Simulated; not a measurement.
# SiGeHO (sextet): correlated methods under varied settings, part 2 of 2

Gaussian basis; the settings change from run to run. The steps go on from the part before.

## (9) BCCD on ROHF/cc-pVDZ

Contents of in.yaml:

```yaml
crystal:
  periodic: [false, false, false]
  atoms:
    - {symbol: Ge, position_ang: [0.000000, -0.041029, 0.851607]}
    - {symbol: Si, position_ang: [0.000000, 0.618777, -1.421905]}
    - {symbol: O, position_ang: [0.000000, -0.956801, -1.503152]}
    - {symbol: H, position_ang: [0.000000, 0.902764, 2.107007]}
basis:
  gaussian: {orbitals: cc-pVDZ}
magnetization: {spin_polarized: false, initial_magnetization: 5}
correlation: {method: bccd, electrons: outside_noble_gas, diis_vectors: 4}
output: {forces: true}
```

On the command line:

```bash
dft run in.yaml --threads 1 --pin off --events-out ev --progress --plain --max-ram 2393MiB
```

The log of the run:

```text
Functional definition: HF
  name "HF"
  cite "Fock, Z. Phys. 61, 126 (1930) doi:10.1007/BF01340294"
  parent pbe
  exchange = exact_x
  correlation = 0
684 factors; integrals over basis functions are off by at most 1.2e-3 eV
mean field evaluation 1: about -66378.0383 eV, gradient 3.0e1 eV
mean field evaluation 2: about -66378.0465 eV, gradient 3.0e1 eV
mean field evaluation 4: about -66381.5367 eV, gradient 5.1e0 eV
mean field evaluation 8: about -66382.4909 eV, gradient 9.4e-1 eV
mean field evaluation 16: about -66382.5181 eV, gradient 2.2e-5 eV
mean field evaluation 32: about -66382.5171 eV, gradient 1.6e-1 eV
mean field evaluation 64: about -66382.1123 eV, gradient 1.9e-6 eV
mean field evaluation 96: about -66382.5118 eV, gradient 5.2e-1 eV
mean field evaluation 128: about -66382.5180 eV, gradient 8.3e-2 eV
mean field evaluation 160: about -66378.5966 eV, gradient 1.7e-1 eV
mean field evaluation 192: about -66379.4334 eV, gradient 2.4e-3 eV
mean field evaluation 224: about -66380.1959 eV, gradient 5.3e-2 eV
mean field evaluation 256: about -66377.7680 eV, gradient 2.8e0 eV
mean field evaluation 288: about -66379.4103 eV, gradient 8.8e-1 eV
mean field evaluation 320: about -66370.3939 eV, gradient 5.3e1 eV
mean field evaluation 352: about -66380.0893 eV, gradient 1.6e0 eV
mean field evaluation 384: about -66378.2434 eV, gradient 2.1e1 eV
mean field evaluation 416: about -66376.3417 eV, gradient 9.8e-2 eV
mean field evaluation 448: about -66376.6320 eV, gradient 2.0e0 eV
mean field evaluation 480: about -66376.7526 eV, gradient 1.6e0 eV
mean field evaluation 512: about -66375.9697 eV, gradient 2.3e0 eV
mean field evaluation 544: about -66382.4919 eV, gradient 1.2e0 eV
mean field evaluation 576: about -66379.2616 eV, gradient 4.4e0 eV
mean field evaluation 608: about -66377.6691 eV, gradient 5.6e0 eV
mean field evaluation 640: about -66380.1959 eV, gradient 1.0e-2 eV
mean field evaluation 672: about -66378.5311 eV, gradient 1.5e1 eV
mean field -66382.51809931 eV, -2439.5125444628 hartree, gradient 2.8e-6 eV, S^2 8.750000; 13 other end points of the search recorded, 0 dependent functions left out
mean field evaluation 704: about -66382.1213 eV, gradient 3.9e0 eV
mean field evaluation 736: about -66382.4087 eV, gradient 7.5e-1 eV
determinant -66382.51809931 eV, -2439.5125444628 hartree, with singles and doubles -66390.90435580 eV, -2439.8207337045 hartree
determinant -66382.11234053 eV, -2439.4976331028 hartree, with singles and doubles -66390.28313281 eV, -2439.7979041805 hartree
determinant -66380.70608939 eV, -2439.4459543266 hartree, with singles and doubles -66389.18767745 eV, -2439.7576469388 hartree
determinant -66380.19586181 eV, -2439.4272038087 hartree, with singles and doubles -66388.86161170 eV, -2439.7456642435 hartree
determinant -66379.43343187 eV, -2439.3991850253 hartree, with singles and doubles -66387.87543428 eV, -2439.7094228918 hartree
20 core orbitals not correlated: weight in the atoms' cores, before any rotation towards them, 0.999 or more for the frozen orbitals, at most 0.000 for the correlated occupied ones
reference -66382.51809931 eV, -2439.5125444628 hartree; 10, 5 occupied and 34, 39 virtual orbitals, 684 factors
second order -7.12721045 eV of doubles, -0.16926394 eV of singles
cycle   1  -8.37385416 eV  change    1.2e-2 eV  update   3.1e-2
cycle   2  -8.40673886 eV  change   -3.3e-2 eV  update   1.4e-2
cycle   3  -8.39932378 eV  change    7.4e-3 eV  update   1.2e-2
cycle   4  -8.39706146 eV  change    2.3e-3 eV  update   9.6e-3
cycle   5  -8.40131837 eV  change   -4.3e-3 eV  update   6.2e-3
cycle   6  -8.39751584 eV  change    3.8e-3 eV  update   3.3e-3
cycle   7  -8.39562091 eV  change    1.9e-3 eV  update   1.5e-3
cycle   8  -8.39633147 eV  change   -7.1e-4 eV  update   9.4e-4
cycle   9  -8.39600195 eV  change    3.3e-4 eV  update   5.9e-4
cycle  10  -8.39584360 eV  change    1.6e-4 eV  update   3.5e-4
cycle  11  -8.39591526 eV  change   -7.2e-5 eV  update   1.9e-4
cycle  12  -8.39589058 eV  change    2.5e-5 eV  update   1.1e-4
cycle  13  -8.39591757 eV  change   -2.7e-5 eV  update   6.5e-5
cycle  14  -8.39594013 eV  change   -2.3e-5 eV  update   4.1e-5
cycle  15  -8.39593489 eV  change    5.2e-6 eV  update   2.8e-5
cycle  16  -8.39593601 eV  change   -1.1e-6 eV  update   2.3e-5
cycle  17  -8.39592213 eV  change    1.4e-5 eV  update   1.9e-5
cycle  18  -8.39591116 eV  change    1.1e-5 eV  update   1.5e-5
cycle  19  -8.39590524 eV  change    5.9e-6 eV  update   9.0e-6
cycle  20  -8.39590244 eV  change    2.8e-6 eV  update   5.3e-6
cycle  21  -8.39590461 eV  change   -2.2e-6 eV  update   2.9e-6
cycle  22  -8.39590421 eV  change    4.0e-7 eV  update   1.3e-6
cycle  23  -8.39590464 eV  change   -4.3e-7 eV  update   7.5e-7
cycle  24  -8.39590437 eV  change    2.7e-7 eV  update   4.8e-7
cycle  25  -8.39590425 eV  change    1.2e-7 eV  update   2.4e-7
cycle  26  -8.39590414 eV  change    1.1e-7 eV  update   1.6e-7
the calculation of the forces begins
Total energy: -66390.91400345 eV, -2439.8210882490 hartree
Atom 0 at     0.000000    -0.041029     0.851607 Å, force     0.000000    -0.551192     1.572795 eV/Å
Atom 1 at     0.000000     0.618777    -1.421905 Å, force    -0.000000     5.176739    -1.246393 eV/Å
Atom 2 at     0.000000    -0.956801    -1.503152 Å, force     0.000000    -4.633561    -0.151667 eV/Å
Atom 3 at     0.000000     0.902764     2.107007 Å, force    -0.000000     0.008014    -0.174735 eV/Å
Dipole moment:    -0.000000     0.347922    -0.000194 e Å
```

Run time: 32 s. Hardware: 1 thread of Arm Neoverse V1, shared host; peak memory 0.27 GiB.

From the report: correlation -8.3959 eV; largest double amplitude 0.04.

## (10) HF (ROHF)/cc-pVDZ

Edit in.yaml of step 9 so:

```diff
@@ -10,3 +10,3 @@
 magnetization: {spin_polarized: false, initial_magnetization: 5}
-correlation: {method: bccd, electrons: outside_noble_gas, diis_vectors: 4}
-output: {forces: true}
+hamiltonian: {xc: hf}
+output: {forces: true, orbitals: {seedname: orbitals}}
```

The command is unchanged.

The log of the run:

```text
Functional definition: HF
  name "HF"
  cite "Fock, Z. Phys. 61, 126 (1930) doi:10.1007/BF01340294"
  parent pbe
  exchange = exact_x
  correlation = 0
684 factors; integrals over basis functions are off by at most 1.2e-3 eV
mean field evaluation 1: about -66378.0383 eV, gradient 3.0e1 eV
mean field evaluation 2: about -66378.0465 eV, gradient 3.0e1 eV
mean field evaluation 4: about -66381.5367 eV, gradient 5.1e0 eV
mean field evaluation 8: about -66382.4909 eV, gradient 9.4e-1 eV
mean field evaluation 16: about -66382.5181 eV, gradient 2.9e-5 eV
mean field evaluation 32: about -66382.4400 eV, gradient 3.7e-1 eV
mean field evaluation 64: about -66382.2512 eV, gradient 1.1e0 eV
mean field evaluation 96: about -66378.0371 eV, gradient 3.0e1 eV
mean field evaluation 128: about -66363.5914 eV, gradient 1.4e1 eV
mean field -66382.51809931 eV, -2439.5125444628 hartree, gradient 1.3e-5 eV, S^2 8.750000; 4 other end points of the search recorded, 0 dependent functions left out
the calculation of the forces begins
reference -66382.51809931 eV, -2439.5125444628 hartree; 30, 25 occupied and 34, 39 virtual orbitals, 684 factors
Total energy: -66382.51809931 eV, -2439.5125444628 hartree
Atom 0 at     0.000000    -0.041029     0.851607 Å, force     0.000000     0.581185     1.899614 eV/Å
Atom 1 at     0.000000     0.618777    -1.421905 Å, force     0.000000     5.152167    -0.142455 eV/Å
Atom 2 at     0.000000    -0.956801    -1.503152 Å, force     0.000000    -5.425352    -1.305469 eV/Å
Atom 3 at     0.000000     0.902764     2.107007 Å, force    -0.000000    -0.308000    -0.451690 eV/Å
Dipole moment:     0.000000     0.330542    -0.163520 e Å
```

Wall time 4 s (1 thread of Arm Neoverse V1, shared host).

## (11) All runs side by side

Where basis and cores are those of an earlier UCCSDT(Q)/cc-pVDZ run (-66391.3386 eV), and the records show the same count of frozen orbitals and kind of state, the miss against it is given; a blank cell means that this couldn't be shown.

```csv
level,correlated,functions,energy (eV),from UCCSDT(Q) (meV),time
MP2 on UHF/cc-pVDZ,valence,64,-66390.3625,,7.5 s
"CASSCF(5,8)/6-31G (excited root 1 of an average)",,53,-66369.3047,,14 s
"CASSCF(15,10)/STO-3G",,33,-65621.5149,,5.5 s
CCSDT on UHF/STO-3G,all,33,-65623.5819,,30 s
CCSD on UHF/6-31G*,outside noble gas,71,-66383.1499,,20 s
MP2 on ROHF/def2-SVP,outside noble gas,69,-66379.1925,,19 s
HF (ROHF)/STO-3G,,33,-65621.2476,,0.24 s
BCCD on ROHF/cc-pVDZ,outside noble gas,64,-66390.9140,424.6,32 s
HF (ROHF)/cc-pVDZ,,64,-66382.5181,8820.5,4 s
```

## (12) Outcome

What follows sums up all 2 parts.

| quantity | value |
| --- | --- |
| runs | 9 |
| quickest | HF (ROHF)/STO-3G, 0.24 s |
| slowest | BCCD on ROHF/cc-pVDZ, 32 s |

In words: Total energies in different bases, with other cores or another treatment of relativity can't be set against each other. «valence» and «outside noble gas» are the program's key words; the logs give how many orbitals each freezes, and for Ga to Kr the 3d shell needn't follow the word's plain sense. BCCD on ROHF/cc-pVDZ took 131 times as long as HF (ROHF)/STO-3G; the jobs differ in more than the method. Hartree-Fock, CASSCF and CASCI lack dynamic correlation by design.
